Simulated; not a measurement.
**Ti3Ga: single points about a listed cell**

Aim: see how energy, forces, stress and gap of Ti3Ga answer to swapped elements, distortions that keep the symmetry, other functionals. Nothing is relaxed unless a step says so.

Computed with an electronic-structure code (DFT r2SCAN, scalar-relativistic, plane waves, PAW, unless a step's input says otherwise).

### Step 1. The structure to begin with

It takes space group I4/mmm (No. 139, tetragonal). The conventional cell has a = 3.904 Å, b = 3.904 Å, c = 8.527 Å, α = 90.00°, β = 90.00°, γ = 90.00°. Around Ti (site symmetry -4m2) lie 8 Ti at 2.76 to 2.89 Å and 4 Ga at 2.89 Å. Around Ti (site symmetry 4/mmm) lie 4 Ga at 2.76 Å and 8 Ti at 2.89 Å. Ga (site symmetry 4/mmm) is surrounded by 12 Ti at 2.76 to 2.89 Å.

Coordinates:

```xyz
4
Lattice="-1.9520 1.9520 4.2636 1.9520 -1.9520 4.2636 1.9520 1.9520 -4.2636" Properties=species:S:1:pos:R:3 pbc="T T T"
Ti    0.0000    1.9520    2.1318
Ti    1.9520    0.0000    2.1318
Ti    0.0000    0.0000    4.2636
Ga    0.0000    0.0000    0.0000
```

The structure comes from the Materials Project (structure only).

### Step 2. Another functional, on a distorted cell: PBEsol

The change: strain xx, yy, zz, yz, xz, xy = +0.3, +0.3, +0.3, +0.0, +0.0, +0.0 %.

input.yaml

```yaml
crystal:
  lattice:
    - [-1.9587812293, 1.9587812293, 4.2784852241]
    - [1.9587812293, -1.9587812293, 4.2784852241]
    - [1.9587812293, 1.9587812293, -4.2784852241]
  atoms:
    - { symbol: Ti, position: [0.75, 0.25, 0.5] }
    - { symbol: Ti, position: [0.25, 0.75, 0.5] }
    - { symbol: Ti, position: [0.5, 0.5, 0.0] }
    - { symbol: Ga, position: [0.0, 0.0, 0.0] }
basis:
  ecutwfc: 420
kpoints:
  mp_grid: { grid: [16, 16, 16] }
hamiltonian:
  xc: pbesol
scf:
  occupations: { method: gaussian, width: 0.1 }
output:
  forces: true
  stress: true
  eigenvalues: true
```

Output, cut to the lines that bear on the results:

```text
Warning: RAYON_NUM_THREADS=1 ignored (pool sized by the plan → 1); use --threads N
[...]
Pseudopotentials: kind: paw
Pseudopotential: Ti, paw, valence charge 12, recommended cutoff 420 eV (normal), Ti.paw
Pseudopotential: Ga, paw, valence charge 13, recommended cutoff 420 eV (normal), Ga.paw
Functional definition: PBEsol
[...]
Crystal: 4 atoms, lattice volume = 65.663 Å³
Basis set: ecut = 420 eV, 1307 PW (Γ), exchange–correlation on 72×72×72 points (8 copies of the dense FFT grid, shifted against one another)
Bands: 30, of which v1, the nominal top of the filled ones, is band 25 counted from 1 (24 counted from 0)
Symmetry: 16 space group operations
Space group: I4/mmm (ITA 139), of the structure as read, at distance tolerance 4.0e-5 Å
k-points: 349 of 4096
[...]
SCF iter   1: F=—  HF=-11166.249232 eV  |F-HF|=—  |Δ(HF+E_count)|=         —  Δρ=7.90e-3  dr2=3.49e-2  ethr=1.77e-3  ⟨swp⟩=4.8  Hψ=41203  notcnv=0
[...]
SCF iter   7: F=-11166.239673 eV  HF=-11166.239673 eV  |F-HF|=4.49e-9  |Δ(HF+E_count)|=   2.00e-8  Δρ=3.97e-6  dr2=9.47e-9  ethr=2.04e-10  ⟨swp⟩=6.8  Hψ=39356  notcnv=0
[...]
SCF converged after 7 iterations
Free energy (F): -11166.239673 eV
[...]
E sigma→0 (E₀):  -11166.230109 eV
Entropy (-TS):   -0.019128 eV (-4.782 meV/atom)
Fermi energy:    13.258345 eV
[...]
--- Forces (eV/Å), atoms counted from 1 ---
  atom   1  Ti     0.00000000    -0.00000000     0.00000000
  atom   2  Ti    -0.00000000    -0.00000000     0.00000000
  atom   3  Ti     0.00000000     0.00000000    -0.00000000
  atom   4  Ga    -0.00000000     0.00000000     0.00000000
[...]
--- Stress (GPa, compression-positive) ---
       -4.584743       0.000000       0.000000
        0.000000      -4.584743       0.000000
       -0.000000       0.000000      -4.899612
  P = ⅓ Tr σ = -4.6897 GPa (-46.897 kbar)
--- Band table (eV; the first three rows and the last of 349) ---
[...]
```

Wall time 26 s (1 thread of an x86-64 CPU, shared host); peak memory 0.81 GiB.

### Step 3. One element swapped, cell strained: Ga → In, first probe

The change: In takes all sites of Ga, and lengths are scaled by 1.020 as a first guess of the size; strain xx, yy, zz, yz, xz, xy = +4.5, +4.5, -4.5, +0.0, +0.0, +0.0 %.

input.yaml

```yaml
crystal:
  lattice:
    - [-2.0808670736, 2.0808670736, 4.1537749445]
    - [2.0808670736, -2.0808670736, 4.1537749445]
    - [2.0808670736, 2.0808670736, -4.1537749445]
  atoms:
    - { symbol: Ti, position: [0.75, 0.25, 0.5] }
    - { symbol: Ti, position: [0.25, 0.75, 0.5] }
    - { symbol: Ti, position: [0.5, 0.5, 0.0] }
    - { symbol: In, position: [0.0, 0.0, 0.0] }
basis:
  ecutwfc: 500
kpoints:
  mp_grid: { grid: [6, 6, 6] }
hamiltonian:
  xc: r2scan
scf:
  occupations: { method: gaussian, width: 0.1 }
output:
  forces: true
  stress: true
  eigenvalues: true
```

Output, cut to the lines that bear on the results:

```text
Warning: RAYON_NUM_THREADS=1 ignored (pool sized by the plan → 1); use --threads N
[...]
[... 1 set-up line as earlier in the session ...]
Pseudopotential: Ti, paw, valence charge 12, recommended cutoff 500 eV (meta_gga), Ti.paw
Pseudopotential: In, paw, valence charge 13, recommended cutoff 500 eV (meta_gga), In.paw
Functional definition: r2SCAN
[...]
Crystal: 4 atoms, lattice volume = 71.944 Å³
Basis set: ecut = 500 eV, 1847 PW (Γ), exchange–correlation on 160×160×160 points (64 copies of the dense FFT grid, shifted against one another)
Bands: 30, of which v1, the nominal top of the filled ones, is band 25 counted from 1 (24 counted from 0)
[... 1 set-up line as earlier in the session ...]
Space group: I4/mmm (ITA 139), of the structure as read, at distance tolerance 4.2e-5 Å
k-points: 30 of 216
[...]
SCF iter   1: F=—  HF=-13125.556882 eV  |F-HF|=—  |Δ(HF+E_count)|=         —  Δρ=1.79e-2  dr2=2.72e-1  dr2_τ=3.82e-2  ethr=1.77e-3  ⟨swp⟩=4.5  Hψ=3673  notcnv=0
[...]
SCF iter   9: F=-13125.597483 eV  HF=-13125.597483 eV  |F-HF|=4.36e-8  |Δ(HF+E_count)|=   3.46e-9  Δρ=5.92e-6  dr2=5.00e-8  dr2_τ=1.76e-9  ethr=2.04e-10  ⟨swp⟩=6.0  Hψ=2995  notcnv=0
[...]
SCF converged after 9 iterations
Free energy (F): -13125.597483 eV
[...]
E sigma→0 (E₀):  -13125.584724 eV
Entropy (-TS):   -0.025518 eV (-6.379 meV/atom)
Fermi energy:    13.536057 eV
[...]
--- Forces (eV/Å), atoms counted from 1 ---
  atom   1  Ti    -0.00000000    -0.00000000     0.00000000
  atom   2  Ti     0.00000000    -0.00000000     0.00000000
  atom   3  Ti     0.00000000     0.00000000     0.00000000
  atom   4  In     0.00000000     0.00000000    -0.00000000
[...]
--- Stress (GPa, compression-positive) ---
       -2.217746       0.000000       0.000000
        0.000000      -2.217746      -0.000000
        0.000000       0.000000       4.863748
  P = ⅓ Tr σ = 0.1428 GPa (1.428 kbar)
--- Band table (eV; the first three rows and the last of 30) ---
[...]
```

Wall time 9.6 s (1 thread of an x86-64 CPU, shared host); peak memory 0.7 GiB.

### Step 4. One element swapped, cell strained: Ga → In

Changes to input.yaml since step 3:

```diff
@@ -13,3 +13,3 @@
 kpoints:
-  mp_grid: { grid: [6, 6, 6] }
+  mp_grid: { grid: [14, 14, 14] }
 hamiltonian:
@@ -22 +22,2 @@
   eigenvalues: true
+  populations: true
```

Output, cut to the lines that bear on the results:

```text
Warning: RAYON_NUM_THREADS=1 ignored (pool sized by the plan → 1); use --threads N
[...]
[... 4 set-up lines as earlier in the session ...]
[...]
Crystal: 4 atoms, lattice volume = 71.944 Å³
Basis set: ecut = 500 eV, 1847 PW (Γ), exchange–correlation on 160×160×160 points (64 copies of the dense FFT grid, shifted against one another)
Bands: 30, of which v1, the nominal top of the filled ones, is band 25 counted from 1 (24 counted from 0)
[... 2 set-up lines as earlier in the session ...]
k-points: 244 of 2744
[...]
SCF converged after 9 iterations
Free energy (F): -13125.606456 eV
[...]
E sigma→0 (E₀):  -13125.597545 eV
Entropy (-TS):   -0.017822 eV (-4.455 meV/atom)
Fermi energy:    13.520814 eV
[...]
--- Forces (eV/Å), atoms counted from 1 ---
  atom   1  Ti    -0.00000000     0.00000000     0.00000000
  atom   2  Ti    -0.00000000     0.00000000     0.00000000
  atom   3  Ti     0.00000000     0.00000000    -0.00000000
  atom   4  In     0.00000000     0.00000000    -0.00000000
[...]
--- Stress (GPa, compression-positive) ---
       -2.171357       0.000000      -0.000000
        0.000000      -2.171357       0.000000
        0.000000       0.000000       4.450955
  P = ⅓ Tr σ = 0.0361 GPa (0.361 kbar)
--- Band table (eV; the first three rows and the last of 244) ---
[...]
--- Löwdin populations: 4 sites ---
  site symbol       q [e]
     0     Ti     11.5467
     1     Ti     11.5467
     2     Ti     11.5301
     3     In     14.0341
  spilling = 0.006987 (of n_electrons = 49.000000)
```

It took 57 s on 1 thread of an x86-64 CPU, shared host; peak memory 1 GiB.

Per atom:

```csv
atom,Löwdin electrons
Ti1,11.55
Ti2,11.55
Ti3,11.53
In4,14.03
```

The Löwdin counts miss 0.34 of the 49 electrons, which the atomic orbitals do not span, so they are no charges.

### Step 5. Another functional, on a distorted cell: LDA

Against the listed cell: strain xx, yy, zz, yz, xz, xy = +3.1, +3.1, +3.1, +0.0, +0.0, +0.0 %.

input.yaml

```yaml
crystal:
  lattice:
    - [-2.0115825131, 2.0115825131, 4.3938168952]
    - [2.0115825131, -2.0115825131, 4.3938168952]
    - [2.0115825131, 2.0115825131, -4.3938168952]
  atoms:
    - { symbol: Ti, position: [0.75, 0.25, 0.5] }
    - { symbol: Ti, position: [0.25, 0.75, 0.5] }
    - { symbol: Ti, position: [0.5, 0.5, 0.0] }
    - { symbol: Ga, position: [0.0, 0.0, 0.0] }
basis:
  ecutwfc: 420
kpoints:
  mp_grid: { grid: [16, 16, 16] }
hamiltonian:
  xc: lda
scf:
  occupations: { method: gaussian, width: 0.1 }
output:
  forces: true
  stress: true
  eigenvalues: true
```

Output, cut to the lines that bear on the results:

```text
Warning: RAYON_NUM_THREADS=1 ignored (pool sized by the plan → 1); use --threads N
[...]
[... 3 set-up lines as earlier in the session ...]
Functional definition: SPW92
[...]
Crystal: 4 atoms, lattice volume = 71.118 Å³
Basis set: ecut = 420 eV, 1371 PW (Γ)
Bands: 30, of which v1, the nominal top of the filled ones, is band 25 counted from 1 (24 counted from 0)
[... 1 set-up line as earlier in the session ...]
Space group: I4/mmm (ITA 139), of the structure as read, at distance tolerance 4.1e-5 Å
k-points: 349 of 4096
[...]
SCF iter   1: F=—  HF=-11058.778938 eV  |F-HF|=—  |Δ(HF+E_count)|=         —  Δρ=6.99e-3  dr2=1.96e-2  ethr=1.77e-3  ⟨swp⟩=4.7  Hψ=40872  notcnv=0
[...]
SCF iter   7: F=-11058.775592 eV  HF=-11058.775592 eV  |F-HF|=1.06e-8  |Δ(HF+E_count)|=   1.48e-8  Δρ=6.23e-6  dr2=2.64e-8  ethr=2.04e-10  ⟨swp⟩=6.3  Hψ=39102  notcnv=0
[...]
SCF converged after 7 iterations
Free energy (F): -11058.775592 eV
[...]
E sigma→0 (E₀):  -11058.765427 eV
Entropy (-TS):   -0.020329 eV (-5.082 meV/atom)
Fermi energy:    11.842726 eV
[...]
--- Forces (eV/Å), atoms counted from 1 ---
  atom   1  Ti     0.00000000     0.00000000     0.00000000
  atom   2  Ti     0.00000000     0.00000000     0.00000000
  atom   3  Ti     0.00000000     0.00000000    -0.00000000
  atom   4  Ga     0.00000000     0.00000000     0.00000000
[...]
--- Stress (GPa, compression-positive) ---
      -15.610999      -0.000000       0.000000
       -0.000000     -15.610999       0.000000
        0.000000      -0.000000     -15.447147
  P = ⅓ Tr σ = -15.5564 GPa (-155.564 kbar)
--- Band table (eV; the first three rows and the last of 349) ---
[...]
```

Run time: 26 s. Hardware: 1 thread of an x86-64 CPU, shared host; peak memory 0.81 GiB.

### Step 6. A distortion that keeps the symmetry

The change: strain xx, yy, zz, yz, xz, xy = -0.8, -0.8, +0.7, +0.0, +0.0, +0.0 %.

input.yaml

```yaml
crystal:
  lattice:
    - [-1.9359820059, 1.9359820059, 4.2926405346]
    - [1.9359820059, -1.9359820059, 4.2926405346]
    - [1.9359820059, 1.9359820059, -4.2926405346]
  atoms:
    - { symbol: Ti, position: [0.75, 0.25, 0.5] }
    - { symbol: Ti, position: [0.25, 0.75, 0.5] }
    - { symbol: Ti, position: [0.5, 0.5, 0.0] }
    - { symbol: Ga, position: [0.0, 0.0, 0.0] }
basis:
  ecutwfc: 500
kpoints:
  mp_grid: { grid: [16, 16, 16] }
hamiltonian:
  xc: r2scan
scf:
  occupations: { method: gaussian, width: 0.1 }
output:
  forces: true
  stress: true
  eigenvalues: true
```

Output, cut to the lines that bear on the results:

```text
Warning: RAYON_NUM_THREADS=1 ignored (pool sized by the plan → 1); use --threads N
[...]
[... 2 set-up lines as earlier in the session ...]
Pseudopotential: Ga, paw, valence charge 13, recommended cutoff 500 eV (meta_gga), Ga.paw
[... 1 set-up line as earlier in the session ...]
[...]
Crystal: 4 atoms, lattice volume = 64.356 Å³
Basis set: ecut = 500 eV, 1611 PW (Γ), exchange–correlation on 160×160×160 points (64 copies of the dense FFT grid, shifted against one another)
Bands: 30, of which v1, the nominal top of the filled ones, is band 25 counted from 1 (24 counted from 0)
[... 2 set-up lines as earlier in the session ...]
k-points: 349 of 4096
[...]
SCF iter   1: F=—  HF=-11304.700029 eV  |F-HF|=—  |Δ(HF+E_count)|=         —  Δρ=1.75e-2  dr2=2.04e-1  dr2_τ=3.32e-2  ethr=1.77e-3  ⟨swp⟩=4.7  Hψ=41545  notcnv=0
[...]
SCF iter   9: F=-11304.767642 eV  HF=-11304.767642 eV  |F-HF|=1.57e-9  |Δ(HF+E_count)|=   3.60e-8  Δρ=3.73e-6  dr2=1.19e-8  dr2_τ=2.73e-10  ethr=2.04e-10  ⟨swp⟩=7.3  Hψ=36687  notcnv=0
[...]
SCF converged after 9 iterations
Free energy (F): -11304.767642 eV
[...]
E sigma→0 (E₀):  -11304.759401 eV
Entropy (-TS):   -0.016482 eV (-4.121 meV/atom)
Fermi energy:    13.660536 eV
[...]
--- Forces (eV/Å), atoms counted from 1 ---
  atom   1  Ti     0.00000000     0.00000000     0.00000000
  atom   2  Ti     0.00000000     0.00000000     0.00000000
  atom   3  Ti     0.00000000     0.00000000     0.00000000
  atom   4  Ga     0.00000000     0.00000000    -0.00000000
[...]
--- Stress (GPa, compression-positive) ---
        1.592371       0.000000      -0.000000
        0.000000       1.592371      -0.000000
        0.000000       0.000000       0.271491
  P = ⅓ Tr σ = 1.1521 GPa (11.521 kbar)
--- Band table (eV; the first three rows and the last of 349) ---
[...]
```

It took 52 s on 1 thread of an x86-64 CPU, shared host; peak memory 1.2 GiB.

(Part 1 of 2 ends here.)
